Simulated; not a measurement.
Program: an electronic-structure code.

The input (input.yaml):

```yaml
accuracy: low
crystal:
  lattice:
    - [6.702911, 0.0, 0.0]
    - [0.0, 6.702911, 0.0]
    - [0.0, 0.0, 5.795977]
  atoms:
    - { symbol: Ti, position: [0.01448281, 0.00042876, 0.16428879] }
    - { symbol: Ti, position: [0.02101031, -0.02318042, 0.73046342] }
    - { symbol: Sb, position: [0.32652988, 0.14594086, 0.51660634] }
    - { symbol: Sb, position: [0.89190398, 0.33338888, 0.44609195] }
    - { symbol: Sb, position: [0.17103719, 0.40668949, -0.02187668] }
    - { symbol: Sb, position: [0.59902433, 0.16497358, 0.06664073] }
    - { symbol: Ti, position: [0.51001769, 0.48348633, 0.77037682] }
    - { symbol: Ti, position: [0.52089294, 0.52595544, 0.23647715] }
    - { symbol: Sb, position: [0.83058827, 0.62071462, 0.00336734] }
    - { symbol: Sb, position: [0.33985297, 0.87099131, -0.00719282] }
    - { symbol: Sb, position: [0.64810135, 0.8214623, 0.50250149] }
    - { symbol: Sb, position: [0.16343789, 0.64123334, 0.49740721] }
    - { symbol: Li, position: [0.68563983, 0.14496463, 0.64975703] }
basis:
  ecutwfc: 420.0
kpoints:
  mp_grid: { grid: [3, 3, 3] }
hamiltonian:
  xc: lda
scf:
  occupations: { method: fermi_dirac, width: 0.1 }
  lower_state_search: "off"
  max_iter: 5
md:
  timestep: 1
  n_steps: 25
  ensemble: nve
  temperature: 2100.0
  initial_velocities: maxwell_boltzmann
  seed: 885340
```

Command:

```bash
$ dft run input.yaml --threads 4 --pin off --max-ram 10240MiB --backend cpu --events-out ev --progress --plain --runs-dir out
```

Does this input run?

The calculation stopped without meeting its thresholds.

```
[...]
Error: did not converge after 5 iterations: dr2 = 1.77e-5 (threshold 1.30e-8), under the density mixer `msr1`, which `scf.mixing.algorithm: auto` chose by the deck's other keys (type `scf.mixing.algorithm: msr1` to keep it); raise `scf.max_iter`, which need not help a stalled SCF, or adjust the mixing (`scf.mixing`) or, under a smearing, its width (`scf.occupations.width`, in either direction: another width is another result); the deck sets no `scf.convergence.dr2_threshold`, so that threshold …
```

Cost: the LDA dynamics run behind this (13 atoms in its input) lasted 4.6 s of wall time on 4 threads of AMD EPYC 9R14 (Zen 4), with a peak memory of 0.99 GiB. The host was shared, and the program was a development build.
